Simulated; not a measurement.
# CH₄FISi: a spread of methods and bases

Aim: run CH₄FISi under a spread of inputs, and see what each costs and gives.

Method: the settings change from run to run; program: unnamed code, Gaussian basis.

## 1. The geometry

An earlier PBE0-D4 in a triple-zeta def2 set relaxation fixed the geometry. I takes a core potential in def2 sets; no spin-orbit term is included.

SMILES `FC([SiH3])I`, 8 atoms, charge 0, spin multiplicity 1.

Atoms are counted from 1 here; the program's logs count them from 0.

Bond lengths: F1–C2 1.367 Å, C2–Si3 1.900 Å, C2–I4 2.160 Å, C2–H5 1.091 Å, Si3–H6 1.482 Å, Si3–H7 1.487 Å, Si3–H8 1.480 Å. Angles: F1–C2–Si3 111.7°, F1–C2–I4 109.6°, F1–C2–H5 108.5°, Si3–C2–I4 108.5°, Si3–C2–H5 114.5°, I4–C2–H5 103.8°, C2–Si3–H6 107.6°, C2–Si3–H7 108.5°, C2–Si3–H8 108.7°, H6–Si3–H7 110.2°, H6–Si3–H8 111.4°, H7–Si3–H8 110.4°.

## 2. RPBE/x2c-TZVPPall

Set apart from the defaults: atoms shaken by 0.03 Å.

Contents of in.yaml:

```yaml
crystal:
  periodic: [false, false, false]
  atoms:
    - {symbol: F, position_ang: [0.240410, -0.469795, -1.827919]}
    - {symbol: C, position_ang: [-0.179460, 0.332397, -0.834692]}
    - {symbol: Si, position_ang: [0.426100, -0.324435, 0.828394]}
    - {symbol: I, position_ang: [-2.337722, 0.424883, -0.728519]}
    - {symbol: H, position_ang: [0.089479, 1.306544, -1.066810]}
    - {symbol: H, position_ang: [0.070543, 0.642639, 1.878101]}
    - {symbol: H, position_ang: [1.935073, -0.383590, 0.758339]}
    - {symbol: H, position_ang: [-0.140563, -1.660234, 1.070177]}
basis:
  gaussian: {orbitals: x2c-TZVPPall}
hamiltonian: {xc: {name: RPBE}}
```

Started as:

```console
> dft run in.yaml --threads 4 --pin off --events-out ev --progress --plain --max-ram 10444MiB
```

The log of the run:

```text
Functional definition: RPBE
  name "RPBE"
  cite "Hammer, Hansen & Nørskov, Phys. Rev. B 59, 7413 (1999) doi:10.1103/PhysRevB.59.7413"
  cite "Perdew, Burke & Ernzerhof, Phys. Rev. Lett. 77, 3865 (1996) doi:10.1103/PhysRevLett.77.3865"
  parameter kappa = 0.804
  parameter beta = 0.06672455060314922
  exchange = rpbe_x(kappa = kappa, mu = beta*pi^2/3)
  correlation = pbe_c(beta = beta)
1365 factors; their error is unknown
mean field evaluation 1: about -205339.9196 eV, gradient 4.7e1 eV
mean field evaluation 2: about -205326.3372 eV, gradient 8.4e1 eV
mean field evaluation 4: about -205345.2122 eV, gradient 5.1e0 eV
mean field evaluation 8: about -205345.2491 eV, gradient 1.3e-1 eV
mean field evaluation 16: about -205345.2258 eV, gradient 1.0e-4 eV
mean field -205345.22576199 eV, -7546.2978587599 hartree, gradient 2.0e-5 eV, S^2 0.000000; 0 other end points of the search recorded, 0 dependent functions left out
reference -205345.22579806 eV, -7546.2978600855 hartree; 43, 43 occupied and 177, 177 virtual orbitals, 1365 factors
Total energy: -205345.22579806 eV, -7546.2978600855 hartree
Relativity: scalar
```

Wall time 1.9 s (4 threads of Intel Xeon Platinum 8175M at 2.50GHz, shared host).

## 3. wPBEh/ANO-RCC-VTZP

Set apart from the defaults: relativity set to scalar.

Contents of in.yaml:

```yaml
crystal:
  periodic: [false, false, false]
  atoms:
    - {symbol: F, position_ang: [0.175195, -0.469061, -1.884708]}
    - {symbol: C, position_ang: [-0.193503, 0.336401, -0.843120]}
    - {symbol: Si, position_ang: [0.463795, -0.315959, 0.815986]}
    - {symbol: I, position_ang: [-2.348180, 0.436770, -0.732924]}
    - {symbol: H, position_ang: [0.103467, 1.360317, -1.076049]}
    - {symbol: H, position_ang: [0.082141, 0.660991, 1.863256]}
    - {symbol: H, position_ang: [1.944229, -0.421478, 0.727754]}
    - {symbol: H, position_ang: [-0.135045, -1.645080, 1.074106]}
basis:
  gaussian: {orbitals: ANO-RCC-VTZP}
hamiltonian: {xc: {name: wPBEh}, pseudopotentials: {relativity: scalar}}
output: {forces: true}
```

The command is unchanged.

The log of the run (excerpt; [...] marks lines left out):

```text
Functional definition: wPBEh
  name "wPBEh"
  cite "Heyd, Scuseria & Ernzerhof, J. Chem. Phys. 118, 8207 (2003) doi:10.1063/1.1564060"
  cite "Krukau, Vydrov, Izmaylov & Scuseria, J. Chem. Phys. 125, 224106 (2006) doi:10.1063/1.2404663"
  cite "Heyd & Scuseria, J. Chem. Phys. 120, 7274 (2004) doi:10.1063/1.1668634"
  cite "Ernzerhof & Perdew, J. Chem. Phys. 109, 3313 (1998) doi:10.1063/1.476928"
  cite "Perdew, Burke & Ernzerhof, Phys. Rev. Lett. 77, 3865 (1996) doi:10.1103/PhysRevLett.77.3865"
  parent pbe
[...]
1843 factors; their error is unknown
108 factors; integrals over basis functions are off by at most 1.7e-6 eV
[...]
mean field -205325.74952789 eV, -7545.5821203584 hartree, gradient 1.5e-5 eV, S^2 0.000000; 0 other end points of the search recorded, 0 dependent functions left out
[...]
reference -205325.74958277 eV, -7545.5821223749 hartree; 43, 43 occupied and 175, 175 virtual orbitals, 1843 factors
Total energy: -205325.74958277 eV, -7545.5821223749 hartree
Relativity: scalar
Atom 0 at     0.175195    -0.469061    -1.884708 Å, force     0.022187    -0.026268    -0.053491 eV/Å
Atom 1 at    -0.193503     0.336401    -0.843120 Å, force     0.033018     0.084088     0.025577 eV/Å
Atom 2 at     0.463795    -0.315959     0.815986 Å, force     0.048007    -0.018243     0.044548 eV/Å
Atom 3 at    -2.348180     0.436770    -0.732924 Å, force    -0.087248     0.010484    -0.011447 eV/Å
Atom 4 at     0.103467     1.360317    -1.076049 Å, force    -0.007548    -0.055272     0.002773 eV/Å
Atom 5 at     0.082141     0.660991     1.863256 Å, force    -0.000694    -0.004302    -0.006443 eV/Å
Atom 6 at     1.944229    -0.421478     0.727754 Å, force    -0.008659     0.000054     0.000876 eV/Å
Atom 7 at    -0.135045    -1.645080     1.074106 Å, force     0.000938     0.009458    -0.002392 eV/Å
Dipole moment:     0.189373     0.156476     0.221032 e Å
```

It took 13 s on 4 threads of Intel Xeon Platinum 8175M at 2.50GHz, shared host; peak memory 1.1 GiB.

Largest force 0.094 eV/Å, dipole 1.59 D.

## 4. r2SCANh/def2-mTZVPP

This run has a point charge of 0.50 e beside it, D4 dispersion, the search for lower states set to full.

Changes to in.yaml since step 3:

```diff
@@ -12,4 +12,4 @@
 basis:
-  gaussian: {orbitals: ANO-RCC-VTZP}
-hamiltonian: {xc: {name: wPBEh}, pseudopotentials: {relativity: scalar}}
-output: {forces: true}
+  gaussian: {orbitals: def2-mTZVPP, point_charges: [{charge: 0.50, position_ang: [6.758, 0.106, -0.294]}]}
+hamiltonian: {xc: {name: r2SCANh}, dispersion: d4}
+scf: {lower_state_search: full}
```

Same command.

The log of the run (excerpt; [...] marks lines left out):

```text
Functional definition: r2SCANh
  name "r2SCANh"
  cite "Bursch, Neugebauer, Ehlert & Grimme, J. Chem. Phys. 156, 134105 (2022) doi:10.1063/5.0086040"
  cite "Furness, Kaplan, Ning, Perdew & Sun, J. Phys. Chem. Lett. 11, 8208 (2020) doi:10.1021/acs.jpclett.0c02405"
  cite "Furness, Kaplan, Ning, Perdew & Sun, J. Phys. Chem. Lett. 11, 9248 (2020) doi:10.1021/acs.jpclett.0c03077"
  parent r2scan
[...]
1125 factors; their error is unknown
[...]
mean field -19796.53098001 eV, -727.5090949448 hartree, gradient 3.6e-5 eV, S^2 0.000000; 0 other end points of the search recorded, 0 dependent functions left out
reference -19796.53099073 eV, -727.5090953387 hartree; 29, 29 occupied and 97, 97 virtual orbitals, 1125 factors
Total energy: -19796.57757834 eV, -727.5108074019 hartree
```

Run time: 2.1 s. Hardware: 4 threads of Intel Xeon Platinum 8175M at 2.50GHz, shared host.

## 5. rPW86-PBE/def2-TZVP

This run has multiplicity 3, a point charge of 1.00 e beside it, high accuracy, the search for lower states set to light.

Changes to in.yaml since step 4:

```diff
@@ -12,4 +12,7 @@
 basis:
-  gaussian: {orbitals: def2-mTZVPP, point_charges: [{charge: 0.50, position_ang: [6.758, 0.106, -0.294]}]}
-hamiltonian: {xc: {name: r2SCANh}, dispersion: d4}
-scf: {lower_state_search: full}
+  gaussian: {orbitals: def2-TZVP, point_charges: [{charge: 1.00, position_ang: [5.886, 0.593, 0.769]}]}
+magnetization: {spin_polarized: true, initial_magnetization: 2}
+hamiltonian: {xc: {name: rPW86-PBE}}
+accuracy: high
+scf: {lower_state_search: light}
+output: {forces: true}
```

Launched as before.

The log of the run (excerpt; [...] marks lines left out):

```text
Functional definition: rPW86-PBE
  name "rPW86-PBE"
  cite "Murray, Lee & Langreth, J. Chem. Theory Comput. 5, 2754 (2009) doi:10.1021/ct900365q"
  cite "Perdew, Burke & Ernzerhof, Phys. Rev. Lett. 77, 3865 (1996) doi:10.1103/PhysRevLett.77.3865"
  parent pbe
[...]
3196 factors; integrals over basis functions are off by at most 6.2e-9 eV
[...]
mean field -19816.96516543 eV, -728.2600374082 hartree, gradient 6.9e-8 eV, S^2 2.002703; 6 other end points of the search recorded, 0 dependent functions left out
[...]
reference -19816.96517856 eV, -728.2600378905 hartree; 30, 28 occupied and 143, 145 virtual orbitals, 3196 factors
Total energy: -19816.96517856 eV, -728.2600378905 hartree
Atom 0 at     0.175195    -0.469061    -1.884708 Å, force     0.582259    -0.941664    -1.040586 eV/Å
Atom 1 at    -0.193503     0.336401    -0.843120 Å, force     3.002582     0.249089     0.297738 eV/Å
Atom 2 at     0.463795    -0.315959     0.815986 Å, force     0.149221     0.253563     0.072510 eV/Å
Atom 3 at    -2.348180     0.436770    -0.732924 Å, force    -4.326183     0.222957     0.179177 eV/Å
Atom 4 at     0.103467     1.360317    -1.076049 Å, force     0.263130     0.465541     0.225224 eV/Å
Atom 5 at     0.082141     0.660991     1.863256 Å, force     0.068723     0.036262     0.093937 eV/Å
Atom 6 at     1.944229    -0.421478     0.727754 Å, force     0.308218    -0.140970     0.171257 eV/Å
Atom 7 at    -0.135045    -1.645080     1.074106 Å, force     0.010726    -0.118832     0.006994 eV/Å
Dipole moment:    -0.319208     0.169991     0.035994 e Å
```

It took 29 s on 4 threads of Intel Xeon Platinum 8175M at 2.50GHz, shared host; peak memory 1.2 GiB.

Largest force 4.336 eV/Å, dipole 1.75 D, ⟨S²⟩ 2.003.

## 6. PBE-QIDH/def2-SVPD

Options: unrestricted orbitals, relativity set to scalar.

Changes to in.yaml since step 5:

```diff
@@ -12,7 +12,4 @@
 basis:
-  gaussian: {orbitals: def2-TZVP, point_charges: [{charge: 1.00, position_ang: [5.886, 0.593, 0.769]}]}
-magnetization: {spin_polarized: true, initial_magnetization: 2}
-hamiltonian: {xc: {name: rPW86-PBE}}
-accuracy: high
-scf: {lower_state_search: light}
-output: {forces: true}
+  gaussian: {orbitals: def2-SVPD}
+magnetization: {spin_polarized: true, initial_magnetization: 0}
+hamiltonian: {xc: {name: PBE-QIDH}, pseudopotentials: {relativity: scalar}}
```

The command is unchanged.

The log of the run (excerpt; [...] marks lines left out):

```text
Functional definition: PBE-QIDH
  name "PBE-QIDH"
  cite "Brémond, Sancho-García, Pérez-Jiménez & Adamo, J. Chem. Phys. 141, 031101 (2014) doi:10.1063/1.4890314"
  cite "Perdew, Burke & Ernzerhof, Phys. Rev. Lett. 77, 3865 (1996) doi:10.1103/PhysRevLett.77.3865"
[...]
1411 factors; integrals over basis functions are off by at most 1.1e-3 eV
[...]
mean field -19784.79571544 eV, -727.0778319261 hartree, gradient 8.6e-6 eV, S^2 0.000000; 0 other end points of the search recorded, 0 dependent functions left out
11 core orbitals not correlated: weight in the atoms' cores, before any rotation towards them, 1.000 or more for the frozen orbitals, at most 0.000 for the correlated occupied ones
reference -19784.79573436 eV, -727.0778326214 hartree; 18, 18 occupied and 105, 105 virtual orbitals, 1411 factors
second order -17.84527998 eV of doubles, -0.00000000 eV of singles
Total energy: -19790.74416102 eV, -727.2964332691 hartree
Relativity: scalar
```

Wall time 4 s (4 threads of Intel Xeon Platinum 8175M at 2.50GHz, shared host); peak memory 0.53 GiB.

⟨S²⟩ 0.000.

## 7. BLYP/STO-3G

This run has a grid of angular degree 23, D3(BJ) dispersion.

Changes to in.yaml since step 6:

```diff
@@ -12,4 +12,4 @@
 basis:
-  gaussian: {orbitals: def2-SVPD}
-magnetization: {spin_polarized: true, initial_magnetization: 0}
-hamiltonian: {xc: {name: PBE-QIDH}, pseudopotentials: {relativity: scalar}}
+  gaussian: {orbitals: STO-3G, final_grid: {core_spheres: 8, valence_spheres: 7, degree: 23}}
+hamiltonian: {xc: {name: BLYP}, dispersion: d3bj}
+output: {forces: true}
```

Launched as before.

The log of the run (excerpt; [...] marks lines left out):

```text
Functional definition: BLYP
  name "BLYP"
  cite "Becke, Phys. Rev. A 38, 3098 (1988) doi:10.1103/PhysRevA.38.3098"
  cite "Lee, Yang & Parr, Phys. Rev. B 37, 785 (1988) doi:10.1103/PhysRevB.37.785"
[...]
586 factors; integrals over basis functions are off by at most 3.4e-5 eV
[...]
mean field -198021.64909180 eV, -7277.1613802289 hartree, gradient 8.1e-6 eV, S^2 0.000000; 0 other end points of the search recorded, 0 dependent functions left out
[...]
reference -198021.64932778 eV, -7277.1613889011 hartree; 43, 43 occupied and 7, 7 virtual orbitals, 586 factors
Total energy: -198022.08198264 eV, -7277.1772886740 hartree
Atom 0 at     0.175195    -0.469061    -1.884708 Å, force     0.963593    -1.377974    -1.880597 eV/Å
Atom 1 at    -0.193503     0.336401    -0.843120 Å, force     0.176187    -0.251703     0.854267 eV/Å
Atom 2 at     0.463795    -0.315959     0.815986 Å, force     0.613357    -0.070652     1.114686 eV/Å
Atom 3 at    -2.348180     0.436770    -0.732924 Å, force    -2.037923     0.284169     0.227822 eV/Å
Atom 4 at     0.103467     1.360317    -1.076049 Å, force     0.490337     1.316956     0.048721 eV/Å
Atom 5 at     0.082141     0.660991     1.863256 Å, force     0.201514    -0.499555    -0.381163 eV/Å
Atom 6 at     1.944229    -0.421478     0.727754 Å, force    -0.691261     0.012418     0.106170 eV/Å
Atom 7 at    -0.135045    -1.645080     1.074106 Å, force     0.284195     0.586341    -0.089906 eV/Å
Dipole moment:     0.410322     0.021002     0.132980 e Å
```

It took 0.65 s on 4 threads of Intel Xeon Platinum 8175M at 2.50GHz, shared host.

Largest force 2.523 eV/Å, dipole 2.07 D.

## 8. revPBE0/def2-TZVPD

This run has charge +1, multiplicity 2, a point charge of 0.50 e beside it, D3(BJ) with three-body dispersion, relativity set to scalar, the search for lower states set to light.

Changes to in.yaml since step 7:

```diff
@@ -12,4 +12,7 @@
 basis:
-  gaussian: {orbitals: STO-3G, final_grid: {core_spheres: 8, valence_spheres: 7, degree: 23}}
-hamiltonian: {xc: {name: BLYP}, dispersion: d3bj}
+  gaussian: {orbitals: def2-TZVPD, point_charges: [{charge: 0.50, position_ang: [5.791, 0.866, -0.262]}]}
+total_charge: 1
+magnetization: {spin_polarized: true, initial_magnetization: 1}
+hamiltonian: {xc: {name: revPBE0}, dispersion: d3bjatm, pseudopotentials: {relativity: scalar}}
+scf: {lower_state_search: light}
 output: {forces: true}
```

The command is unchanged.

The log of the run (excerpt; [...] marks lines left out):

```text
Functional definition: revPBE0
  name "revPBE0"
  cite "Zhang & Yang, Phys. Rev. Lett. 80, 890 (1998) doi:10.1103/PhysRevLett.80.890"
  cite "Adamo & Barone, J. Chem. Phys. 110, 6158 (1999) doi:10.1063/1.478522"
  cite "Perdew, Burke & Ernzerhof, Phys. Rev. Lett. 77, 3865 (1996) doi:10.1103/PhysRevLett.77.3865"
[...]
1330 factors; their error is unknown
[...]
mean field -19804.09425347 eV, -727.7870401176 hartree, gradient 2.9e-6 eV, S^2 0.754451; 2 other end points of the search recorded, 0 dependent functions left out
[...]
reference -19804.09429792 eV, -727.7870417514 hartree; 29, 28 occupied and 186, 187 virtual orbitals, 1330 factors
Total energy: -19804.50388124 eV, -727.8020936608 hartree
Relativity: scalar
Atom 0 at     0.175195    -0.469061    -1.884708 Å, force    -0.282679     0.461643     0.734741 eV/Å
Atom 1 at    -0.193503     0.336401    -0.843120 Å, force    -0.051642    -0.450359    -1.721394 eV/Å
Atom 2 at     0.463795    -0.315959     0.815986 Å, force     0.398554    -0.545491     1.563712 eV/Å
Atom 3 at    -2.348180     0.436770    -0.732924 Å, force     0.143681    -0.014744     0.027910 eV/Å
Atom 4 at     0.103467     1.360317    -1.076049 Å, force    -0.044647     0.296079     0.108607 eV/Å
Atom 5 at     0.082141     0.660991     1.863256 Å, force    -0.095765     0.053673    -0.202742 eV/Å
Atom 6 at     1.944229    -0.421478     0.727754 Å, force    -0.132650     0.105824    -0.336521 eV/Å
Atom 7 at    -0.135045    -1.645080     1.074106 Å, force    -0.083748     0.081087    -0.166711 eV/Å
Dipole moment:    -0.059086     0.232504     0.235733 e Å
```

It took 19 s on 4 threads of Intel Xeon Platinum 8175M at 2.50GHz, shared host; peak memory 1.1 GiB.

Largest force 1.780 eV/Å, ⟨S²⟩ 0.754.

## 9. B3LYP/def2-SVP

Options: a grid of angular degree 47, finite nuclei, the search for lower states set to light.

Changes to in.yaml since step 8:

```diff
@@ -12,6 +12,4 @@
 basis:
-  gaussian: {orbitals: def2-TZVPD, point_charges: [{charge: 0.50, position_ang: [5.791, 0.866, -0.262]}]}
-total_charge: 1
-magnetization: {spin_polarized: true, initial_magnetization: 1}
-hamiltonian: {xc: {name: revPBE0}, dispersion: d3bjatm, pseudopotentials: {relativity: scalar}}
+  gaussian: {orbitals: def2-SVP, final_grid: {core_spheres: 20, valence_spheres: 16, degree: 47}, nuclear_model: gaussian}
+hamiltonian: {xc: {name: B3LYP}}
 scf: {lower_state_search: light}
```

Same command.

The log of the run (excerpt; [...] marks lines left out):

```text
Functional definition: B3LYP
  name "B3LYP"
  cite "Stephens, Devlin, Chabalowski & Frisch, J. Phys. Chem. 98, 11623 (1994) doi:10.1021/j100096a001"
  cite "Becke, Phys. Rev. A 38, 3098 (1988) doi:10.1103/PhysRevA.38.3098"
  cite "Lee, Yang & Parr, Phys. Rev. B 37, 785 (1988) doi:10.1103/PhysRevB.37.785"
  cite "Vosko, Wilk & Nusair, Can. J. Phys. 58, 1200 (1980) doi:10.1139/p80-159"
[...]
980 factors; integrals over basis functions are off by at most 1.2e-3 eV
[...]
mean field -19794.54964473 eV, -727.4362822161 hartree, gradient 2.9e-5 eV, S^2 0.000000; 0 other end points of the search recorded, 0 dependent functions left out
[...]
reference -19794.54988001 eV, -727.4362908624 hartree; 29, 29 occupied and 63, 63 virtual orbitals, 980 factors
Total energy: -19794.54988001 eV, -727.4362908624 hartree
Atom 0 at     0.175195    -0.469061    -1.884708 Å, force     0.098762    -0.117535    -0.044980 eV/Å
Atom 1 at    -0.193503     0.336401    -0.843120 Å, force     0.280498    -0.185404    -0.146603 eV/Å
Atom 2 at     0.463795    -0.315959     0.815986 Å, force     0.153161    -0.044106     0.110567 eV/Å
Atom 3 at    -2.348180     0.436770    -0.732924 Å, force    -0.716937     0.078655    -0.025379 eV/Å
Atom 4 at     0.103467     1.360317    -1.076049 Å, force     0.113634     0.323939    -0.018623 eV/Å
Atom 5 at     0.082141     0.660991     1.863256 Å, force    -0.007552     0.051563     0.096678 eV/Å
Atom 6 at     1.944229    -0.421478     0.727754 Å, force     0.095004    -0.018776     0.004449 eV/Å
Atom 7 at    -0.135045    -1.645080     1.074106 Å, force    -0.016570    -0.088336     0.023891 eV/Å
Dipole moment:     0.174340     0.156745     0.215464 e Å
```

Run time: 2.2 s. Hardware: 4 threads of Intel Xeon Platinum 8175M at 2.50GHz, shared host.

Largest force 0.722 eV/Å, dipole 1.53 D.

## 10. The runs in one table

```csv
level,charge,multiplicity,geometry,functions,energy (eV),time
RPBE/x2c-TZVPPall,0,1,shaken,220,-205345.226,1.9 s
wPBEh/ANO-RCC-VTZP,0,1,relaxed,218,-205325.750,13 s
r2SCANh/def2-mTZVPP,0,1,"relaxed, point charge",126,-19796.578,2.1 s
rPW86-PBE/def2-TZVP,0,3,"relaxed, point charge",173,-19816.965,29 s
PBE-QIDH/def2-SVPD,0,1,relaxed,134,-19790.744,4 s
BLYP/STO-3G,0,1,relaxed,50,-198022.082,0.65 s
revPBE0/def2-TZVPD,1,2,"relaxed, point charge",215,-19804.504,19 s
B3LYP/def2-SVP,0,1,relaxed,92,-19794.550,2.2 s
```

## 11. Results

```
                                         quantity                      value
                                             runs                          8
                                         quickest        BLYP/STO-3G, 0.65 s
                                          slowest  rPW86-PBE/def2-TZVP, 29 s
spread of total energies, same state and geometry                185535.0 eV
                  dipole, same state and geometry             1.53 to 2.07 D
```

Run time spans a factor of 45, from BLYP/STO-3G to rPW86-PBE/def2-TZVP. The jobs differ in tasks and options as well as level. Total energies at one charge and spin differ by 185535 eV between levels, so only differences within one level mean anything. Some of these runs are scalar-relativistic and others not, which shifts the totals of all-electron atoms past neon by several eV an atom and more; core potentials, where a basis has them, take the core out of the total altogether. At the PBE0-D4/def2-TZVP geometry and in the same state, the sound runs without point charges leave forces up to 2.52 eV/Å (BLYP/STO-3G). At that geometry and state the dipole changes by 36 % between the lowest and highest value.
